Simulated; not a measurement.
# Yb4BPd2: from a guess to a relaxed structure, part 2 of 2

The task: take a trial cell of Yb4BPd2 to zero force and stress.

DFT PBE, scalar-relativistic, plane waves, PAW. The steps go on from the part before.

## Step 4: Spin check on a coarse mesh

Contents of input.yaml:

```yaml
crystal:
  lattice:
    - [-4.8867438405, 4.8867438405, 2.3608420981]
    - [4.8867438405, -4.8867438405, 2.3608420981]
    - [4.8867438405, 4.8867438405, -2.3608420981]
  atoms:
    - { symbol: Yb, position: [0.2636534821, 0.5, 0.7636534821], spin: 1.0 }
    - { symbol: Yb, position: [0.5, 0.2636534821, 0.7636534821], spin: 1.0 }
    - { symbol: Yb, position: [0.5, 0.7363465179, 0.2363465179], spin: 1.0 }
    - { symbol: Yb, position: [0.7363465179, 0.5, 0.2363465179], spin: 1.0 }
    - { symbol: B, position: [0.0, 0.0, 0.0] }
    - { symbol: Pd, position: [0.75, 0.25, 0.5], spin: 1.0 }
    - { symbol: Pd, position: [0.25, 0.75, 0.5], spin: 1.0 }
basis:
  ecutwfc: 420
kpoints:
  mp_grid: { grid: [4, 4, 4] }
hamiltonian:
  xc: pbe
scf:
  occupations: { method: gaussian, width: 0.1 }
  lower_state_search: "off"
output:
  forces: true
  stress: true
  eigenvalues: true
  populations: true
magnetization:
  spin_polarized: true
```

Launch:

```sh
dft run input.yaml --threads 1 --pin off --max-ram 2560MiB --backend cpu --events-out ev --progress --plain --runs-dir out
```

Log (excerpt; [...] marks lines left out):

```text
[...]
SCF converged after 25 iterations
Magnetization: -0.0000 μB (67.5000 up, 67.5000 down)
Absolute magnetization: 0.0000 μB (∫|ρ↑−ρ↓|, with the PAW one-centre terms)
Spin contamination: 0.0000 ħ² per cell (⟨S²⟩ above its minimum at these occupations)
[...]
Free energy (F): -69278.401121 eV
[...]
E sigma→0 (E₀):  -69278.384847 eV
Entropy (-TS):   -0.032548 eV (-4.650 meV/atom)
Fermi energy:    8.843698 eV
[...]
--- Forces (eV/Å), atoms counted from 1 ---
  atom   1  Yb     0.00000000    -0.00107666     0.00000000
  atom   2  Yb    -0.00107666     0.00000000     0.00000000
  atom   3  Yb     0.00107666     0.00000000     0.00000000
  atom   4  Yb     0.00000000     0.00107666    -0.00000000
  atom   5  B      0.00000000     0.00000000     0.00000000
  atom   6  Pd    -0.00000000    -0.00000000     0.00000000
  atom   7  Pd     0.00000000    -0.00000000     0.00000000
[...]
--- Stress (GPa, compression-positive) ---
        0.257755      -0.000000       0.000000
       -0.000000       0.257755       0.000000
        0.000000       0.000000       0.034541
  P = ⅓ Tr σ = 0.1833 GPa (1.833 kbar)
--- Band table (eV; the first three rows and the last of 26) ---
[...]
--- Löwdin populations: 7 sites ---
  site symbol       q [e]    m [muB]
     0     Yb     24.0858     0.0000
     1     Yb     24.0858     0.0000
     2     Yb     24.0858     0.0000
     3     Yb     24.0858     0.0000
     4      B      3.4717    -0.0000
     5     Pd     17.3343    -0.0000
     6     Pd     17.3343    -0.0000
  spilling = 0.003827 (of n_electrons = 135.000000)
```

It took 2.4 min on 1 thread of Intel Xeon at 2.50GHz (Skylake/Cascade Lake), shared host; peak memory 0.81 GiB.

Per atom:

| atom | Löwdin electrons |
| --- | --- |
| Yb1 | 24.09 |
| Yb2 | 24.09 |
| Yb3 | 24.09 |
| Yb4 | 24.09 |
| B5 | 3.47 |
| Pd6 | 17.33 |
| Pd7 | 17.33 |

The Löwdin counts miss 0.52 of the 135 electrons, which the atomic orbitals do not span, so they are no charges.

The same cell is solved with trial moments on Pd and Yb. The largest site moment that stays is 0.00 μB and the cell's total 0.00 μB. The workflow keeps spin only above 0.25 μB on a site, so the next run goes without spin.

## Step 5: Relaxation on the finer mesh

The end of the coarse run is made exact in the group found at a tolerance of 0.06 Å and reduced to its primitive cell.

Contents of input.yaml:

```yaml
crystal:
  lattice:
    - [-4.8867438405, 4.8867438405, 2.3608420981]
    - [4.8867438405, -4.8867438405, 2.3608420981]
    - [4.8867438405, 4.8867438405, -2.3608420981]
  atoms:
    - { symbol: Yb, position: [0.2636534821, 0.5, 0.7636534821] }
    - { symbol: Yb, position: [0.5, 0.2636534821, 0.7636534821] }
    - { symbol: Yb, position: [0.5, 0.7363465179, 0.2363465179] }
    - { symbol: Yb, position: [0.7363465179, 0.5, 0.2363465179] }
    - { symbol: B, position: [0.0, 0.0, 0.0] }
    - { symbol: Pd, position: [0.75, 0.25, 0.5] }
    - { symbol: Pd, position: [0.25, 0.75, 0.5] }
basis:
  ecutwfc: 420
kpoints:
  mp_grid: { grid: [10, 10, 10] }
hamiltonian:
  xc: pbe
scf:
  occupations: { method: gaussian, width: 0.1 }
output:
  forces: true
  stress: true
  eigenvalues: true
  write_density: true
  write_potential: true
  elf: true
  volumetric_format: npy
relax:
  adjacent_minimum: "off"
  f_tol: 0.01
  max_steps: 80
  cell: { stress_tol: 0.05 }
```

Launch:

```sh
dft run input.yaml --threads 1 --pin off --max-ram 2560MiB --backend cpu --events-out ev --progress --plain --runs-dir out
```

Log:

```text
Warning: RAYON_NUM_THREADS=1 ignored (pool sized by the plan → 1); use --threads N
[... 10 set-up lines as earlier in the session ...]
Crystal: 7 atoms, lattice volume = 225.510 Å³
Basis set: ecut = 420 eV, 4379 PW (Γ), exchange–correlation on 100×100×100 points (8 copies of the dense FFT grid, shifted against one another)
Bands: 81, of which v1, the nominal top of the filled ones, is band 68 counted from 1 (67 counted from 0)
[... 1 set-up line as earlier in the session ...]
Space group: I4/mmm (ITA 139), of the structure as read, at distance tolerance 6.1e-5 Å
k-points: 102 of 1000
[... 10 set-up lines as earlier in the session ...]
SCF iter   1: F=—  HF=-69278.509201 eV  |F-HF|=—  |Δ(HF+E_count)|=         —  Δρ=1.25e-2  dr2=5.00e-1  ethr=1.77e-3  ⟨swp⟩=6.7  Hψ=35505  notcnv=0  defer=2
preconditioner: auto → LDOS  [metal: Δε(μ)=0.012 eV  Ē_g=8.314 eV  σ=0.100 eV  W_gap=0.07  n_scr=52 (ndim 8)  ℏωp=26.1 eV  f_vac=0.091  D(μ)=5.25/eV (n_scr^D=44)  β→1.0]
SCF iter   2: F=—  HF=-69278.578264 eV  |F-HF|=—  |Δ(HF+E_count)|=   6.91e-2  Δρ=3.19e-2  dr2=2.00e0  ethr=3.70e-4  ⟨swp⟩=3.0  Hψ=15156  notcnv=0  defer=748  recentre
SCF iter   3: F=—  HF=-69278.476582 eV  |F-HF|=—  |Δ(HF+E_count)|=   1.02e-1  Δρ=1.16e-2  dr2=3.13e-1  ethr=3.70e-4  ⟨swp⟩=3.3  Hψ=14971  notcnv=0  defer=748
SCF iter   4: F=—  HF=-69278.437583 eV  |F-HF|=—  |Δ(HF+E_count)|=   3.90e-2  Δρ=2.58e-3  dr2=1.50e-2  ethr=2.32e-4  ⟨swp⟩=1.7  Hψ=11061  notcnv=0  defer=578
SCF iter   5: F=—  HF=-69278.435165 eV  |F-HF|=—  |Δ(HF+E_count)|=   2.42e-3  Δρ=2.72e-3  dr2=1.68e-2  ethr=1.11e-5  ⟨swp⟩=1.9  Hψ=12681  notcnv=0  defer=578
SCF iter   6: F=—  HF=-69278.433202 eV  |F-HF|=—  |Δ(HF+E_count)|=   1.96e-3  Δρ=5.51e-4  dr2=4.95e-4  ethr=1.11e-5  ⟨swp⟩=2.0  Hψ=9226  notcnv=0  defer=578
SCF iter   7: F=—  HF=-69278.433215 eV  |F-HF|=—  |Δ(HF+E_count)|=   1.32e-5  Δρ=3.10e-4  dr2=2.40e-4  ethr=3.67e-7  ⟨swp⟩=2.0  Hψ=12613  notcnv=0  defer=578
SCF iter   8: F=—  HF=-69278.433204 eV  |F-HF|=—  |Δ(HF+E_count)|=   1.14e-5  Δρ=1.53e-4  dr2=4.94e-5  ethr=1.78e-7  ⟨swp⟩=1.1  Hψ=7530  notcnv=0  defer=578
SCF iter   9: F=—  HF=-69278.433363 eV  |F-HF|=—  |Δ(HF+E_count)|=   1.59e-4  Δρ=4.71e-5  dr2=5.43e-6  ethr=3.66e-8  ⟨swp⟩=2.0  Hψ=12483  notcnv=0  defer=578
SCF iter  10: F=—  HF=-69278.433371 eV  |F-HF|=—  |Δ(HF+E_count)|=   7.78e-6  Δρ=2.05e-4  dr2=8.95e-5  ethr=4.02e-9  ⟨swp⟩=2.0  Hψ=14028  notcnv=0  defer=578  recentre
SCF iter  11: F=—  HF=-69278.433363 eV  |F-HF|=—  |Δ(HF+E_count)|=   7.65e-6  Δρ=2.23e-5  dr2=1.12e-6  ethr=4.02e-9  ⟨swp⟩=2.0  Hψ=13987  notcnv=0  defer=578
SCF iter  12: F=—  HF=-69278.433363 eV  |F-HF|=—  |Δ(HF+E_count)|=   1.97e-7  Δρ=7.33e-6  dr2=1.29e-7  ethr=8.29e-10  ⟨swp⟩=2.0  Hψ=13641  notcnv=0  defer=578
SCF iter  13: F=-69278.433363 eV  HF=-69278.433363 eV  |F-HF|=8.24e-9  |Δ(HF+E_count)|=   1.88e-8  Δρ=2.36e-6  dr2=9.79e-9  ethr=7.41e-11  ⟨swp⟩=17.6  Hψ=78637  notcnv=0
SCF 1 converged in 13 iterations: F = -69278.433363 eV  dr2 = 9.79e-9
relax step   1: F+E_penalty+E_count = -69278.43336280 eV  Δ(F+E_penalty+E_count) = +0.000e0 eV  max|allowed force component| = 3.171e-2 eV/Å  Δτ_max = 0.0000 Å  P = +0.364 GPa  Ω = 225.510 Å³  (13 SCF iters, dr2 threshold 1.00e-7 eV, accepted)
[... 18 lines left out ...]
relax step   2: F+E_penalty+E_count = -69278.44048487 eV  Δ(F+E_penalty+E_count) = -7.122e-3 eV  max|allowed force component| = 3.280e-2 eV/Å  Δτ_max = 0.0076 Å  P = +0.015 GPa  Ω = 227.583 Å³  energy of the carried Pulay correction = -6.532e-4 eV  (11 SCF iters, dr2 threshold 7.00e-7 eV, accepted)
[... 15 lines left out ...]
relax step   3: F+E_penalty+E_count = -69278.44046751 eV  Δ(F+E_penalty+E_count) = +1.736e-5 eV  max|allowed force component| = 3.562e-2 eV/Å  Δτ_max = 0.0097 Å  P = +0.040 GPa  Ω = 228.147 Å³  energy of the carried Pulay correction = -8.298e-4 eV  (10 SCF iters, dr2 threshold 6.72e-8 eV, accepted)
[... 13 lines left out ...]
relax step   4: F+E_penalty+E_count = -69278.44082644 eV  Δ(F+E_penalty+E_count) = -3.589e-4 eV  max|allowed force component| = 5.328e-5 eV/Å  Δτ_max = 0.0043 Å  P = -0.001 GPa  Ω = 227.999 Å³  energy of the carried Pulay correction = -7.833e-4 eV  (9 SCF iters, dr2 threshold 7.93e-8 eV, accepted)
[... 12 lines left out ...]
relax step   5: F+E_penalty+E_count = -69278.44166490 eV  Δ(F+E_penalty+E_count) = -8.385e-4 eV  max|allowed force component| = 1.120e-4 eV/Å  Δτ_max = 0.0000 Å  P = +0.000 GPa  Ω = 227.999 Å³  stress off target by 3.95e-3 GPa  SCF on the basis re-selected at this cell (its energy is not comparable with the rows above)  (8 SCF iters)
basis re-selected at this cell: Δ(F+E_penalty+E_count) = -8.385e-4 eV, ΔP = +0.001 GPa vs the last step (what re-selecting the basis moved, of the pressure what is left beyond the Pulay correction that the steps carried, after the strain that the cell walked since its last selection, with what the two solves' SCF thresholds leave and, on support functions, any second-order correction that the steps lacked; it is no measure of the basis error at this ecutwfc). This SCF's stress stands 3.95e-3 GPa from its target on what of the cell is left free (relax.cell.stress_tol is 5.00e-2 GPa) and its largest allowed force component is 1.12e-4 eV/Å (relax.f_tol is 1.00e-2 eV/Å): within both
SCF converged after 8 iterations
Free energy (F): -69278.441665 eV
Harris-Foulkes:  -69278.441665 eV  (|F-HF|=3.93e-10)
Internal energy: -69278.396570 eV  (E = F + TS)
E sigma→0 (E₀):  -69278.419117 eV
Entropy (-TS):   -0.045095 eV (-6.442 meV/atom)
Fermi energy:    8.681041 eV
--- Per-component energies (eV) ---
  E_band       = -849.032001
  E_kinetic    = 2483.729373
  E_local      = -35554.544385  (includes V_loc(G=0)·N_el)
  E_nonlocal   = 2654.323052
  E_hartree    = 15518.441436
  E_xc         = -1016.636851
  E_vxc        = -1266.521064  (∫ρ·V_xc dr)
  E_paw        = -36999.535593  (= ΣΔE_a)
  E_vpaw       = -202.903052  (= ΣTr[D̂ρ^β])
  E_aug_tail   = 0.000420  (compensation charges beyond the density's cutoff)
  E_ewald      = -16364.174023
  E_smearing   = -0.045095  (= −TS)
  E_closure    = -0.000000  (closes the sum)
  Σ components = -69278.441665   (vs F -69278.441665, Δ=0.00e0)
--- Forces (eV/Å), atoms counted from 1 ---
  atom   1  Yb     0.00000000    -0.00011202    -0.00000000
  atom   2  Yb    -0.00011202     0.00000000    -0.00000000
  atom   3  Yb     0.00011202     0.00000000     0.00000000
  atom   4  Yb     0.00000000     0.00011202    -0.00000000
  atom   5  B     -0.00000000    -0.00000000     0.00000000
  atom   6  Pd     0.00000000    -0.00000000     0.00000000
  atom   7  Pd     0.00000000    -0.00000000     0.00000000
  max |Σ_I F_I| component: 1.56e-17 eV/Å
--- Stress (GPa, compression-positive) ---
       -0.001794       0.000000      -0.000000
        0.000000      -0.001794      -0.000000
       -0.000000      -0.000000       0.003953
  P = ⅓ Tr σ = 0.0001 GPa (0.001 kbar)
--- Band table (eV; the first three rows and the last of 102) ---
  k-point 0: bands = ["-75.6072", "-75.4945", "-42.8774", "-42.8663", "-42.8663", "-42.8512", "-41.8678", "-41.3139", "-41.3139", "-41.2175", "-41.2175", "-40.9623", "-15.5028", "-15.4237", "-15.4237", "-15.4115", "-15.2149", "-15.1885", "-15.1885", "-15.1761", "-15.1702", "-15.1456", "-15.1456", "-15.0825", "2.8249", "3.2620", "4.2473", "4.2473", "5.3274", "5.4082", "5.5348", "6.2328", "6.5009", "7.0423", "7.0423", "7.1134", "7.9692", "7.9692", "8.1846", "8.2753", "8.3286", "8.3715", "8.3715", "8.3751", "8.3832", "8.3832", "8.3907", "8.3983", "8.4057", "8.4057", "8.4101", "8.4184", "8.4184", "8.4464", "8.4479", "8.4546", "8.4546", "8.4559", "8.4559", "8.4563", "8.4791", "8.4814", "8.4829", "8.4856", "8.4856", "8.4883", "8.5145", "8.9571", "9.4992", "9.9581", "9.9581", "10.1796", "10.2812", "11.1930", "11.2254", "11.2254", "11.3920", "11.3920", "12.1791", "12.1791", "12.2677"]
[... 3 lines left out ...]
--- Relaxed structure (4 steps of the walk, 4 accepted, 1 SCFs on fresh bases) ---
  F+E_penalty+E_count = -69278.44166490 eV   max|allowed force component| = 1.120e-4 eV/Å   (the final SCF, on the basis selected at the relaxed cell)
  cell:  # Å, volume = 227.9990 Å³
    - [-4.888183178085363, 4.888183178085363, 2.3854921214963727]
    - [4.888183178085363, -4.888183178085363, 2.3854921214963727]
    - [4.888183178085363, 4.888183178085363, -2.3854921214963727]
  atoms:
    - { symbol: Yb, position: [0.26232914159011184, 0.5, 0.7623291415901119] }
    - { symbol: Yb, position: [0.5, 0.26232914159011184, 0.7623291415901119] }
    - { symbol: Yb, position: [0.5, 0.7376708584098881, 0.2376708584098881] }
    - { symbol: Yb, position: [0.7376708584098881, 0.5, 0.2376708584098881] }
    - { symbol: B, position: [1.2678055547510625e-20, 1.2678055547510536e-20, 2.5356111095021204e-20] }
    - { symbol: Pd, position: [0.7500000000000001, 0.24999999999999994, 0.5000000000000001] }
    - { symbol: Pd, position: [0.24999999999999994, 0.7500000000000001, 0.5000000000000001] }
```

It took 25 min on 1 thread of Intel Xeon at 2.50GHz (Skylake/Cascade Lake), shared host; peak memory 1.4 GiB.

Relaxation path:

| step | E - E(step 1) (eV/cell) | largest force component (eV/Å) | pressure (GPa) | volume (Å³) |
| --- | --- | --- | --- | --- |
| 1 | 0.0000 | 0.0317 | 0.36 | 225.51 |
| 2 | -0.0071 | 0.0328 | 0.02 | 227.58 |
| 3 | -0.0071 | 0.0356 | 0.04 | 228.15 |
| 4 | -0.0075 | 0.0001 | 0.00 | 228.00 |
| 5 | -0.0083 | 0.0001 | 0.00 | 228.00 |

Step 1 is the start. Step 5 repeats the geometry before it on a plane-wave basis chosen anew for that cell, so its energy need not be comparable with the rows above.

Lengths and angles in the start's conventional setting:

|  | before | after | change |
| --- | --- | --- | --- |
| a (Å) | 9.773 | 9.776 | 0.0 % |
| b (Å) | 9.773 | 9.776 | 0.0 % |
| c (Å) | 4.722 | 4.771 | +1.0 % |
| volume (Å³/atom) | 32.22 | 32.57 | +1.1 % |
| shortest distance (Å) | 2.361 | 2.385 | +1.0 % |
| space group (0.01 Å) | I4/mmm | I4/mmm | same |

Forces and stress were held to the start's 16 operations: a distortion of lower symmetry was not tested.

The maps below are laid out on this run's own conventional cell (a, b, c = 9.776, 9.776, 4.771 Å).

Density in a lattice plane of the grid's cell (edges 9.78 and 4.77 Å, at 0.000 of the third edge), which holds Yb and B and Pd.

Values in e/Å³, 6 rows by 12 columns:
```
 0.41  0.19  0.06  0.05  0.09  1.13 10.50  1.13  0.09  0.05  0.06  0.19
 0.10  0.10  0.46  1.80  0.27  1.20 10.50  1.20  0.27  1.80  0.46  0.10
 0.07  0.10  4.35 35.81  1.03  0.30  0.58  0.30  1.03 35.81  4.35  0.10
 0.10  0.10  0.46  1.80  0.27  1.20 10.50  1.20  0.27  1.80  0.46  0.10
 0.41  0.19  0.06  0.05  0.09  1.13 10.50  1.13  0.09  0.05  0.06  0.19
 0.25  0.34  0.06  0.03  0.06  0.24  0.58  0.24  0.06  0.03  0.06  0.34
```
Columns run along the first of these edges and rows up along the second, over one cell in 12 and 6 even steps from the bottom left corner. Atoms in the plane (fractional): Yb at (0.76, 0.50), Yb at (0.24, 0.50), B at (0.00, 0.00), Pd at (0.50, 0.75), Pd at (0.50, 0.25).

ELF in the same plane.

Values, 6 rows by 12 columns:
```
0.86 0.77 0.16 0.04 0.23 0.38 0.48 0.38 0.23 0.04 0.16 0.77
0.56 0.25 0.30 0.63 0.13 0.41 0.48 0.41 0.13 0.63 0.30 0.25
0.32 0.10 0.73 0.67 0.40 0.29 0.21 0.29 0.40 0.67 0.73 0.10
0.56 0.25 0.30 0.63 0.13 0.41 0.48 0.41 0.13 0.63 0.30 0.25
0.86 0.77 0.16 0.04 0.23 0.38 0.48 0.38 0.23 0.04 0.16 0.77
0.02 0.77 0.42 0.11 0.20 0.23 0.21 0.23 0.20 0.11 0.42 0.77
```
Columns run along the first of these edges and rows up along the second, over one cell in 12 and 6 even steps from the bottom left corner. Atoms in the plane (fractional): Yb at (0.76, 0.50), Yb at (0.24, 0.50), B at (0.00, 0.00), Pd at (0.50, 0.75), Pd at (0.50, 0.25).

Both are smooth fields of the valence electrons: close to the nuclei they are not physical.

Outside the cores ELF peaks at 0.86 beside B, off the lines to its neighbours, 0.8 Å from B.

## Step 6: Summary of results

The summary covers parts 1 to 2. Changes of volume or cell count from the first structure of part 1.

```
                              quantity                                                                      value
symmetry at the end (tolerance 0.05 Å)                                               space group I4/mmm (No. 139)
                     conventional cell  a = 9.776 Å, b = 9.776 Å, c = 4.771 Å, α = 90.00°, β = 90.00°, γ = 90.00°
                                volume                                                              32.57 Å³/atom
              energy over the elements                                                              +0.47 eV/atom
                       gap on the mesh                                                               none (metal)
```

What this shows: The space group I4/mmm (No. 139) is kept, and the volume per atom grows by 82.3 % from the first guess. The formation energy is positive, so the separate elements lie lower. No finished test with a distortion of lower symmetry is shown, so the end may be a saddle point. The runs treat Yb without spin-orbit coupling. Where the f shell of Ce or Yb is open, it has no Hubbard U here, which places its levels poorly. Other magnetic orders were not searched.
